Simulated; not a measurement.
**Na4Be3: what a guessed cell relaxes into**

The task: take a trial cell of Na4Be3 to zero force and stress.

Computed with an electronic-structure code (DFT PBE, scalar-relativistic, plane waves, PAW, unless a step's input says otherwise).

**1. The starting structure**

It takes space group P-43m (No. 215, cubic). The conventional cell has a = 4.808 Å, b = 4.808 Å, c = 4.808 Å, α = 90.00°, β = 90.00°, γ = 90.00°. Na (site symmetry 3m) has 3 Be at 2.16 Å as nearest neighbours. Be (site symmetry -42m) has 4 Na at 2.16 Å as nearest neighbours.

Structure file:

```
Na Be
1.0
     4.80836    0.00000    0.00000
     0.00000    4.80836    0.00000
     0.00000    0.00000    4.80836
Na Be
4 3
Cartesian
  3.4802 1.3282 1.3282
  1.3282 3.4802 1.3282
  1.3282 1.3282 3.4802
  3.4802 3.4802 3.4802
  0.0000 0.0000 2.4042
  2.4042 0.0000 0.0000
  0.0000 2.4042 0.0000
```

The cell is invented: species swapped into a database cell of Si3As4 (P-43m, No. 215), with Be on the Si sites and Na on the As sites. Its size is a rough estimate.

**2. The guess as it stands, on a coarse mesh**

Input file input.yaml:

```yaml
crystal:
  lattice:
    - [4.80835526, 0.0, 0.0]
    - [0.0, 4.80835526, 0.0]
    - [0.0, 0.0, 4.80835526]
  atoms:
    - { symbol: Na, position: [0.72377767, 0.27622233, 0.27622233] }
    - { symbol: Na, position: [0.27622233, 0.72377767, 0.27622233] }
    - { symbol: Na, position: [0.27622233, 0.27622233, 0.72377767] }
    - { symbol: Na, position: [0.72377767, 0.72377767, 0.72377767] }
    - { symbol: Be, position: [0.0, 0.0, 0.5] }
    - { symbol: Be, position: [0.5, 0.0, 0.0] }
    - { symbol: Be, position: [0.0, 0.5, 0.0] }
basis:
  ecutwfc: 420
kpoints:
  mp_grid: { grid: [4, 4, 4] }
hamiltonian:
  xc: pbe
scf:
  occupations: { method: gaussian, width: 0.1 }
  lower_state_search: "off"
output:
  forces: true
  stress: true
  eigenvalues: true
```

Started as:

```sh
$ dft run input.yaml --threads 1 --pin off --max-ram 2048MiB --backend cpu --events-out ev --progress --plain --runs-dir out
```

Output, shortened:

```text
[...]
SCF converged after 7 iterations
Free energy (F): -6209.924642 eV
[...]
E sigma→0 (E₀):  -6209.916299 eV
Entropy (-TS):   -0.016686 eV (-2.384 meV/atom)
Fermi energy:    5.141301 eV
[...]
--- Forces (eV/Å), atoms counted from 1 ---
  atom   1  Na    -1.22268227     1.22268227     1.22268227
  atom   2  Na     1.22268227    -1.22268227     1.22268227
  atom   3  Na     1.22268227     1.22268227    -1.22268227
  atom   4  Na    -1.22268227    -1.22268227    -1.22268227
  atom   5  Be    -0.00000000     0.00000000     0.00000000
  atom   6  Be    -0.00000000     0.00000000     0.00000000
  atom   7  Be    -0.00000000    -0.00000000     0.00000000
[...]
--- Stress (GPa, compression-positive) ---
       24.050156      -0.000000      -0.000000
       -0.000000      24.050156      -0.000000
        0.000000      -0.000000      24.050156
  P = ⅓ Tr σ = 24.0502 GPa (240.502 kbar)
--- Band table (eV; the first three rows and the last of 10) ---
[...]
```

It took 2.9 s on 1 thread of Arm Neoverse V1, shared host; peak memory 0.29 GiB.

The probe gives pressure 24.1 GPa, largest force 2.12 eV/Å, gap on this mesh none (metal). A cheap, loose relaxation comes first.

**3. Rough relaxation on the coarse mesh**

input.yaml, as its differences from that of step 2:

```diff
@@ -26 +26,6 @@
   eigenvalues: true
+relax:
+  adjacent_minimum: "off"
+  f_tol: 0.04
+  max_steps: 70
+  cell: { stress_tol: 0.4 }
```

Started as:

```sh
$ dft run input.yaml --threads 1 --pin off --max-ram 2048MiB --backend cpu --events-out ev --progress --plain --runs-dir out
```

Output:

```text
Warning: RAYON_NUM_THREADS=1 ignored (pool sized by the plan → 1); use --threads N
Engine: dft, aarch64-unknown-linux-gnu
Pseudopotentials: kind: paw
Pseudopotential: Na, paw, valence charge 9, recommended cutoff 420 eV (normal), Na.paw
Pseudopotential: Be, paw, valence charge 2, recommended cutoff 420 eV (normal), Be.paw
Functional definition: PBE
  parameter kappa = 0.804
  parameter beta = 0.06672455060314922
  exchange = pbe_x(kappa = kappa, mu = beta*pi^2/3)
  correlation = pbe_c(beta = beta)
Crystal: 7 atoms, lattice volume = 111.171 Å³
Basis set: ecut = 420 eV, 2109 PW (Γ), exchange–correlation on 72×72×72 points (8 copies of the dense FFT grid, shifted against one another)
Bands: 28, of which v1, the nominal top of the filled ones, is band 21 counted from 1 (20 counted from 0)
Symmetry: 24 space group operations
Space group: P-43m (ITA 215), of the structure as read, at distance tolerance 4.8e-5 Å
k-points: 10 of 64 (time reversal used)
Non-local potential: Na, projectors of the file, l = 0: 3, l = 1: 2, l = 2: 1
Non-local potential: Be, projectors of the file, l = 0: 2, l = 1: 2, l = 2: 1
PAW form: soft (Blöchl's): semilocal exchange-correlation on the pseudo side does not see the compensation charge
PAW one-centre angular grid: Na, 110 points (default); XC on 64 Gauss nodes
PAW one-centre angular grid: Be, 110 points (default); XC on 64 Gauss nodes
Initial density: superposition of atomic densities (neutral atoms: chi_scale 0, normalization atom), corrected by the library's trained network
Initial wavefunctions: pseudopotential atomic-orbital guess
Functional: x = pbe(κ = 0.804, μ = 0.2195149727645171), c = pbe(β = 0.06672455060314922)
SCF iter   1: F=—  HF=-6209.944013 eV  |F-HF|=—  |Δ(HF+E_count)|=         —  Δρ=4.99e-3  dr2=6.81e-2  ethr=1.77e-3  ⟨swp⟩=9.3  Hψ=1444  notcnv=0
preconditioner: auto → Resta (q_TF=auto, 2.320 Å⁻¹)  ε∞=6.6  [insulator: Δε(μ)=0.118 eV  Ē_g=4.691 eV  σ=0.100 eV  W_gap=0.51  n_scr=26 (ndim 8)  ℏωp=11.1 eV  f_vac=0.000  D(μ)=3.03/eV (n_scr^D=18)  ε∞_Penn≈6.6]
SCF iter   2: F=—  HF=-6209.932282 eV  |F-HF|=—  |Δ(HF+E_count)|=   1.17e-2  Δρ=2.99e-3  dr2=2.87e-2  ethr=1.62e-4  ⟨swp⟩=1.0  Hψ=360  notcnv=0
preconditioner: auto → Kerker (q_TF=auto, 2.320 Å⁻¹)  [metal: Δε(μ)=0.112 eV  Ē_g=4.690 eV  σ=0.100 eV  W_gap=0.49  n_scr=26 (ndim 8)  ℏωp=11.1 eV  f_vac=0.000  D(μ)=3.14/eV (n_scr^D=18)]
SCF iter   3: F=—  HF=-6209.925386 eV  |F-HF|=—  |Δ(HF+E_count)|=   6.90e-3  Δρ=9.23e-4  dr2=1.93e-3  ethr=6.84e-5  ⟨swp⟩=2.0  Hψ=317  notcnv=0
SCF iter   4: F=—  HF=-6209.924875 eV  |F-HF|=—  |Δ(HF+E_count)|=   5.11e-4  Δρ=2.97e-4  dr2=1.41e-4  ethr=4.59e-6  ⟨swp⟩=2.4  Hψ=437  notcnv=0
SCF iter   5: F=—  HF=-6209.924879 eV  |F-HF|=—  |Δ(HF+E_count)|=   4.32e-6  Δρ=5.70e-5  dr2=5.96e-6  ethr=3.36e-7  ⟨swp⟩=2.0  Hψ=301  notcnv=0
SCF iter   6: F=—  HF=-6209.924642 eV  |F-HF|=—  |Δ(HF+E_count)|=   2.37e-4  Δρ=1.51e-5  dr2=3.72e-7  ethr=1.42e-8  ⟨swp⟩=2.0  Hψ=319  notcnv=0  defer=2
SCF iter   7: F=-6209.924642 eV  HF=-6209.924642 eV  |F-HF|=5.68e-9  |Δ(HF+E_count)|=   1.55e-7  Δρ=4.74e-6  dr2=3.76e-8  ethr=2.38e-10  ⟨swp⟩=8.0  Hψ=1195  notcnv=0
SCF 1 converged in 7 iterations: F = -6209.924642 eV  dr2 = 3.76e-8
relax step   1: F+E_penalty+E_count = -6209.92464236 eV  Δ(F+E_penalty+E_count) = +0.000e0 eV  max|allowed force component| = 1.223e0 eV/Å  Δτ_max = 0.0000 Å  P = +24.050 GPa  Ω = 111.171 Å³  (7 SCF iters, dr2 threshold 1.00e-7 eV, accepted)
Crystal: 7 atoms, lattice volume = 128.218 Å³
Basis set: ecut = 420 eV, 2517 PW (Γ), exchange–correlation on 72×72×72 points (8 copies of the dense FFT grid, shifted against one another)
Initial density: handed on by an earlier stage of this run
Initial wavefunctions: those handed on with the density
iter 1 solved again at ethr=3.07e-4 eV; its pass at ethr=3.10e-3 eV (dr2=1.29e-1 eV) is discarded
SCF iter   1: F=—  HF=-6212.444399 eV  |F-HF|=—  |Δ(HF+E_count)|=         —  Δρ=6.00e-3  dr2=1.28e-1  ethr=3.07e-4  ⟨swp⟩=1.0  Hψ=1424  notcnv=0
preconditioner: auto → Resta (q_TF=auto, 2.265 Å⁻¹)  ε∞=6.6  [insulator: Δε(μ)=0.136 eV  Ē_g=4.370 eV  σ=0.100 eV  W_gap=0.66  n_scr=26 (ndim 8)  ℏωp=10.4 eV  f_vac=0.000  D(μ)=3.52/eV (n_scr^D=26)  ε∞_Penn≈6.6]
SCF iter   2: F=—  HF=-6212.414599 eV  |F-HF|=—  |Δ(HF+E_count)|=   2.98e-2  Δρ=3.71e-3  dr2=4.92e-2  ethr=3.06e-4  ⟨swp⟩=1.0  Hψ=280  notcnv=0
SCF iter   3: F=—  HF=-6212.397599 eV  |F-HF|=—  |Δ(HF+E_count)|=   1.70e-2  Δρ=6.46e-4  dr2=9.89e-4  ethr=1.17e-4  ⟨swp⟩=2.0  Hψ=339  notcnv=0
SCF iter   4: F=—  HF=-6212.397360 eV  |F-HF|=—  |Δ(HF+E_count)|=   2.39e-4  Δρ=2.95e-4  dr2=1.45e-4  ethr=2.35e-6  ⟨swp⟩=2.8  Hψ=547  notcnv=0
SCF iter   5: F=—  HF=-6212.397219 eV  |F-HF|=—  |Δ(HF+E_count)|=   1.40e-4  Δρ=3.77e-5  dr2=2.13e-6  ethr=3.45e-7  ⟨swp⟩=2.2  Hψ=449  notcnv=0
SCF iter   6: F=-6212.397219 eV  HF=-6212.397219 eV  |F-HF|=2.62e-8  |Δ(HF+E_count)|=   2.84e-7  Δρ=6.48e-6  dr2=6.29e-8  ethr=1.67e-9  ⟨swp⟩=5.3  Hψ=1081  notcnv=0
SCF 2 converged in 6 iterations: F = -6212.397219 eV  dr2 = 6.29e-8
relax step   2: F+E_penalty+E_count = -6212.39721887 eV  Δ(F+E_penalty+E_count) = -2.473e0 eV  max|allowed force component| = 7.587e-1 eV/Å  Δτ_max = 0.0695 Å  P = +14.223 GPa  Ω = 128.218 Å³  energy of the carried Pulay correction = -1.659e-3 eV  (6 SCF iters, dr2 threshold 7.00e-7 eV, accepted)
Crystal: 7 atoms, lattice volume = 146.937 Å³
Basis set: ecut = 420 eV, 2897 PW (Γ), exchange–correlation on 72×72×72 points (8 copies of the dense FFT grid, shifted against one another)
iter 1 solved again at ethr=3.89e-4 eV; its pass at ethr=3.10e-3 eV (dr2=1.63e-1 eV) is discarded
SCF iter   1: F=—  HF=-6214.078457 eV  |F-HF|=—  |Δ(HF+E_count)|=         —  Δρ=5.65e-3  dr2=1.61e-1  ethr=3.89e-4  ⟨swp⟩=1.0  Hψ=1453  notcnv=0
preconditioner: auto → Kerker (q_TF=auto, 2.214 Å⁻¹)  [metal: Δε(μ)=0.073 eV  Ē_g=4.073 eV  σ=0.100 eV  W_gap=0.40  n_scr=26 (ndim 8)  ℏωp=9.7 eV  f_vac=0.000  D(μ)=4.57/eV (n_scr^D=26)]
SCF iter   2: F=—  HF=-6214.051752 eV  |F-HF|=—  |Δ(HF+E_count)|=   2.67e-2  Δρ=3.68e-3  dr2=7.26e-2  ethr=3.84e-4  ⟨swp⟩=1.0  Hψ=280  notcnv=0
SCF iter   3: F=—  HF=-6214.029919 eV  |F-HF|=—  |Δ(HF+E_count)|=   2.18e-2  Δρ=6.36e-4  dr2=1.58e-3  ethr=1.73e-4  ⟨swp⟩=2.0  Hψ=395  notcnv=0
SCF iter   4: F=—  HF=-6214.029429 eV  |F-HF|=—  |Δ(HF+E_count)|=   4.90e-4  Δρ=3.19e-4  dr2=1.68e-4  ethr=3.77e-6  ⟨swp⟩=3.0  Hψ=472  notcnv=0
SCF iter   5: F=—  HF=-6214.029573 eV  |F-HF|=—  |Δ(HF+E_count)|=   1.44e-4  Δρ=8.59e-5  dr2=2.13e-5  ethr=4.01e-7  ⟨swp⟩=2.3  Hψ=494  notcnv=0
SCF iter   6: F=—  HF=-6214.029570 eV  |F-HF|=—  |Δ(HF+E_count)|=   3.30e-6  Δρ=1.92e-5  dr2=9.17e-7  ethr=5.06e-8  ⟨swp⟩=2.0  Hψ=330  notcnv=0
SCF iter   7: F=-6214.029570 eV  HF=-6214.029570 eV  |F-HF|=5.11e-9  |Δ(HF+E_count)|=   3.91e-7  Δρ=6.26e-6  dr2=1.44e-7  ethr=1.67e-9  ⟨swp⟩=5.5  Hψ=1047  notcnv=0
SCF 3 converged in 7 iterations: F = -6214.029570 eV  dr2 = 1.44e-7
relax step   3: F+E_penalty+E_count = -6214.02957036 eV  Δ(F+E_penalty+E_count) = -1.632e0 eV  max|allowed force component| = 2.676e-1 eV/Å  Δτ_max = 0.1113 Å  P = +7.171 GPa  Ω = 146.937 Å³  energy of the carried Pulay correction = -3.231e-3 eV  (7 SCF iters, dr2 threshold 7.00e-7 eV, accepted)
[... from here on, the SCF cycles and remarks between the steps are left out ...]
relax step   4: F+E_penalty+E_count = -6214.69573186 eV  Δ(F+E_penalty+E_count) = -6.662e-1 eV  max|allowed force component| = 7.512e-2 eV/Å  Δτ_max = 0.0282 Å  P = +2.902 GPa  Ω = 167.596 Å³  energy of the carried Pulay correction = -4.726e-3 eV  (7 SCF iters, dr2 threshold 7.00e-7 eV, accepted)
relax step   5: F+E_penalty+E_count = -6214.85617352 eV  Δ(F+E_penalty+E_count) = -1.604e-1 eV  max|allowed force component| = 4.988e-2 eV/Å  Δτ_max = 0.0190 Å  P = -0.073 GPa  Ω = 187.317 Å³  energy of the carried Pulay correction = -5.967e-3 eV  (6 SCF iters, dr2 threshold 7.00e-7 eV, accepted)
relax step   6: F+E_penalty+E_count = -6214.86134473 eV  Δ(F+E_penalty+E_count) = -5.171e-3 eV  max|allowed force component| = 1.577e-2 eV/Å  Δτ_max = 0.0327 Å  P = +0.012 GPa  Ω = 185.979 Å³  energy of the carried Pulay correction = -5.888e-3 eV  (6 SCF iters, dr2 threshold 1.56e-7 eV, accepted)
relax step   7: F+E_penalty+E_count = -6215.08225652 eV  Δ(F+E_penalty+E_count) = -2.209e-1 eV  max|allowed force component| = 1.658e-2 eV/Å  Δτ_max = 0.0000 Å  P = +1.783 GPa  Ω = 185.979 Å³  stress off target by 1.78e0 GPa  SCF on the basis re-selected at this cell (its energy is not comparable with the rows above)  (8 SCF iters)
relax step   8: F+E_penalty+E_count = -6215.19308608 eV  Δ(F+E_penalty+E_count) = -1.108e-1 eV  max|allowed force component| = 3.772e-4 eV/Å  Δτ_max = 0.0230 Å  P = +0.904 GPa  Ω = 199.324 Å³  energy of the carried Pulay correction = -8.345e-4 eV  (6 SCF iters, dr2 threshold 7.00e-7 eV, accepted)
relax step   9: F+E_penalty+E_count = -6215.22951625 eV  Δ(F+E_penalty+E_count) = -3.643e-2 eV  max|allowed force component| = 2.921e-2 eV/Å  Δτ_max = 0.0540 Å  P = -0.229 GPa  Ω = 224.961 Å³  energy of the carried Pulay correction = -3.082e-3 eV  (6 SCF iters, dr2 threshold 7.00e-7 eV, accepted)
relax step  10: F+E_penalty+E_count = -6215.23946982 eV  Δ(F+E_penalty+E_count) = -9.954e-3 eV  max|allowed force component| = 8.967e-3 eV/Å  Δτ_max = 0.0251 Å  P = -0.009 GPa  Ω = 218.183 Å³  energy of the carried Pulay correction = -2.530e-3 eV  (7 SCF iters, accepted)
Basis set: ecut = 420 eV, 4337 PW (Γ), exchange–correlation on 90×90×90 points (8 copies of the dense FFT grid, shifted against one another)
iter 1 solved again at ethr=7.89e-7 eV; its pass at ethr=3.10e-3 eV (dr2=3.32e-4 eV) is discarded
SCF iter   1: F=—  HF=-6215.230900 eV  |F-HF|=—  |Δ(HF+E_count)|=         —  Δρ=5.12e-4  dr2=1.92e-5  ethr=7.89e-7  ⟨swp⟩=2.9  Hψ=1956  notcnv=0
preconditioner: auto → Kerker (q_TF=auto, 2.073 Å⁻¹)  [metal: Δε(μ)=0.103 eV  Ē_g=3.364 eV  σ=0.100 eV  W_gap=0.45  n_scr=26 (ndim 8)  ℏωp=7.9 eV  f_vac=0.000  D(μ)=5.01/eV (n_scr^D=26)]
SCF iter   2: F=—  HF=-6215.239324 eV  |F-HF|=—  |Δ(HF+E_count)|=   8.42e-3  Δρ=2.58e-4  dr2=3.99e-6  ethr=4.58e-8  ⟨swp⟩=2.0  Hψ=456  notcnv=0
SCF iter   3: F=—  HF=-6215.241819 eV  |F-HF|=—  |Δ(HF+E_count)|=   2.49e-3  Δρ=4.16e-5  dr2=4.56e-7  ethr=9.51e-9  ⟨swp⟩=2.0  Hψ=496  notcnv=0
SCF iter   4: F=—  HF=-6215.241877 eV  |F-HF|=—  |Δ(HF+E_count)|=   5.88e-5  Δρ=1.26e-5  dr2=2.94e-7  ethr=1.09e-9  ⟨swp⟩=2.0  Hψ=455  notcnv=0
SCF iter   5: F=—  HF=-6215.241882 eV  |F-HF|=—  |Δ(HF+E_count)|=   4.95e-6  Δρ=1.45e-6  dr2=1.00e-8  ethr=7.00e-10  ⟨swp⟩=2.4  Hψ=388  notcnv=0
SCF iter   6: F=-6215.241882 eV  HF=-6215.241882 eV  |F-HF|=3.95e-10  |Δ(HF+E_count)|=   5.60e-9  Δρ=8.02e-7  dr2=4.04e-9  ethr=1.07e-11  ⟨swp⟩=4.8  Hψ=878  notcnv=0
SCF 11 converged in 6 iterations: F = -6215.241882 eV  dr2 = 4.04e-9
relax step  11: F+E_penalty+E_count = -6215.24188232 eV  Δ(F+E_penalty+E_count) = -2.412e-3 eV  max|allowed force component| = 8.926e-3 eV/Å  Δτ_max = 0.0000 Å  P = +0.006 GPa  Ω = 218.183 Å³  stress off target by 6.47e-3 GPa  SCF on the basis re-selected at this cell (its energy is not comparable with the rows above)  (6 SCF iters)
basis re-selected at this cell: Δ(F+E_penalty+E_count) = -2.412e-3 eV, ΔP = +0.016 GPa vs the last step (what re-selecting the basis moved, of the pressure what is left beyond the Pulay correction that the steps carried, after the strain that the cell walked since its last selection, with what the two solves' SCF thresholds leave and, on support functions, any second-order correction that the steps lacked; it is no measure of the basis error at this ecutwfc). The dense FFT grid was sized anew with the basis: this SCF ran on 45×45×45 points, the steps before it on 40×40×40, so part of this shift can come from that change (see relax.cell in the input reference). This SCF's stress stands 6.47e-3 GPa from its target on what of the cell is left free (relax.cell.stress_tol is 4.00e-1 GPa) and its largest allowed force component is 8.93e-3 eV/Å (relax.f_tol is 4.00e-2 eV/Å): within both
SCF converged after 6 iterations
Free energy (F): -6215.241882 eV
Harris-Foulkes:  -6215.241882 eV  (|F-HF|=3.95e-10)
Internal energy: -6215.216873 eV  (E = F + TS)
E sigma→0 (E₀):  -6215.229378 eV
Entropy (-TS):   -0.025009 eV (-3.573 meV/atom)
Fermi energy:    1.142197 eV
--- Per-component energies (eV) ---
  E_band       = -979.560886
  E_kinetic    = 518.279065
  E_local      = -6182.781219  (includes V_loc(G=0)·N_el)
  E_nonlocal   = 480.010796
  E_hartree    = 2306.655474
  E_xc         = -201.254401
  E_vxc        = -244.527239  (∫ρ·V_xc dr)
  E_paw        = -1231.404770  (= ΣΔE_a)
  E_vpaw       = -163.852841  (= ΣTr[D̂ρ^β])
  E_aug_tail   = -0.000137  (compensation charges beyond the density's cutoff)
  E_ewald      = -1904.721680
  E_smearing   = -0.025009  (= −TS)
  E_closure    = 0.000000  (closes the sum)
  Σ components = -6215.241882   (vs F -6215.241882, Δ=0.00e0)
--- Forces (eV/Å), atoms counted from 1 ---
  atom   1  Na    -0.00892569     0.00892569     0.00892569
  atom   2  Na     0.00892569    -0.00892569     0.00892569
  atom   3  Na     0.00892569     0.00892569    -0.00892569
  atom   4  Na    -0.00892569    -0.00892569    -0.00892569
  atom   5  Be    -0.00000000     0.00000000     0.00000000
  atom   6  Be    -0.00000000     0.00000000     0.00000000
  atom   7  Be     0.00000000     0.00000000    -0.00000000
  max |Σ_I F_I| component: 1.50e-17 eV/Å
--- Stress (GPa, compression-positive) ---
        0.006472       0.000000       0.000000
        0.000000       0.006472      -0.000000
        0.000000      -0.000000       0.006472
  P = ⅓ Tr σ = 0.0065 GPa (0.065 kbar)
--- Band table (eV; the first three rows and the last of 10) ---
  k-point 0: bands = ["-51.4347", "-51.4327", "-51.4327", "-51.4327", "-23.3997", "-23.3730", "-23.3730", "-23.3730", "-23.3574", "-23.3574", "-23.3472", "-23.3472", "-23.3472", "-23.3440", "-23.3440", "-23.3440", "-3.1993", "-0.5841", "-0.5841", "0.8377", "0.8377", "0.8377", "1.7397", "2.7770", "2.7770", "2.7770", "3.8862", "3.8862"]
  k-point 1: bands = ["-51.4347", "-51.4328", "-51.4327", "-51.4327", "-23.3995", "-23.3732", "-23.3732", "-23.3732", "-23.3569", "-23.3562", "-23.3486", "-23.3478", "-23.3478", "-23.3445", "-23.3432", "-23.3432", "-2.9777", "-1.3035", "-0.5026", "1.0080", "1.0452", "1.0452", "2.2351", "2.4761", "2.4761", "2.5288", "3.2835", "3.6946"]
  k-point 2: bands = ["-51.4347", "-51.4328", "-51.4327", "-51.4327", "-23.3993", "-23.3734", "-23.3734", "-23.3733", "-23.3564", "-23.3541", "-23.3508", "-23.3482", "-23.3482", "-23.3450", "-23.3426", "-23.3426", "-2.4625", "-2.1462", "-0.4072", "1.2110", "1.4701", "1.4701", "1.8382", "1.8983", "1.8983", "2.6097", "3.6600", "3.6600"]
  k-point 9: bands = ["-51.4345", "-51.4328", "-51.4328", "-51.4328", "-23.3997", "-23.3744", "-23.3744", "-23.3744", "-23.3520", "-23.3520", "-23.3520", "-23.3511", "-23.3511", "-23.3422", "-23.3422", "-23.3422", "-1.3352", "-1.3352", "-1.3352", "0.1809", "0.1809", "0.1809", "0.3303", "1.1614", "3.9225", "3.9225", "3.9225", "4.2990"]
--- Relaxed structure (9 steps of the walk, 9 accepted, 2 SCFs on fresh bases) ---
  F+E_penalty+E_count = -6215.24188232 eV   max|allowed force component| = 8.926e-3 eV/Å   (the final SCF, on the basis selected at the relaxed cell)
  cell:  # Å, volume = 218.1831 Å³
    - [6.020146123609781, 2.122535292876766e-33, 2.720377378793453e-33]
    - [2.415437138585658e-33, 6.020146123609781, -4.493835204557068e-33]
    - [2.2067960602901902e-33, -4.493835204557068e-33, 6.020146123609781]
  atoms:
    - { symbol: Na, position: [0.7032635764793581, 0.2967364235206419, 0.29673642352064183] }
    - { symbol: Na, position: [0.29673642352064183, 0.7032635764793581, 0.2967364235206419] }
    - { symbol: Na, position: [0.2967364235206419, 0.29673642352064183, 0.7032635764793581] }
    - { symbol: Na, position: [0.7032635764793581, 0.7032635764793581, 0.7032635764793581] }
    - { symbol: Be, position: [6.184675449923174e-19, -1.0307792416538611e-19, 0.5] }
    - { symbol: Be, position: [0.5, -1.030779241653868e-19, -1.2016145897592658e-34] }
    - { symbol: Be, position: [6.184675449923176e-19, 0.5, 7.009418440262385e-35] }
```

Run time: 43 s. Hardware: 1 thread of Arm Neoverse V1, shared host; peak memory 0.38 GiB.

Step by step:

```csv
step,E - E(step 1) (eV/cell),largest force component (eV/Å),pressure (GPa),volume (Å³)
1,0.0000,1.2227,24.05,111.17
2,-2.4726,0.7587,14.22,128.22
3,-4.1049,0.2676,7.17,146.94
4,-4.7711,0.0751,2.90,167.60
5,-4.9315,0.0499,-0.07,187.32
6,-4.9367,0.0158,0.01,185.98
7,-5.1576,0.0166,1.78,185.98
8,-5.2684,0.0004,0.90,199.32
9,-5.3049,0.0292,-0.23,224.96
10,-5.3148,0.0090,-0.01,218.18
11,-5.3172,0.0089,0.01,218.18
```

Step 1 is the start. Steps 7, 11 each repeat the geometry before them on a plane-wave basis chosen anew, so the energy can jump there without any move.

|  | before | after | change |
| --- | --- | --- | --- |
| a (Å) | 4.808 | 6.020 | +25.2 % |
| b (Å) | 4.808 | 6.020 | +25.2 % |
| c (Å) | 4.808 | 6.020 | +25.2 % |
| volume (Å³/atom) | 15.88 | 31.17 | +96.3 % |
| shortest distance (Å) | 2.165 | 2.807 | +29.7 % |
| space group (0.01 Å) | P-43m | P-43m | same |

The run keeps the 24 symmetry operations of the start, so it could not have lowered the symmetry.

(Part 1 of 2 ends here.)
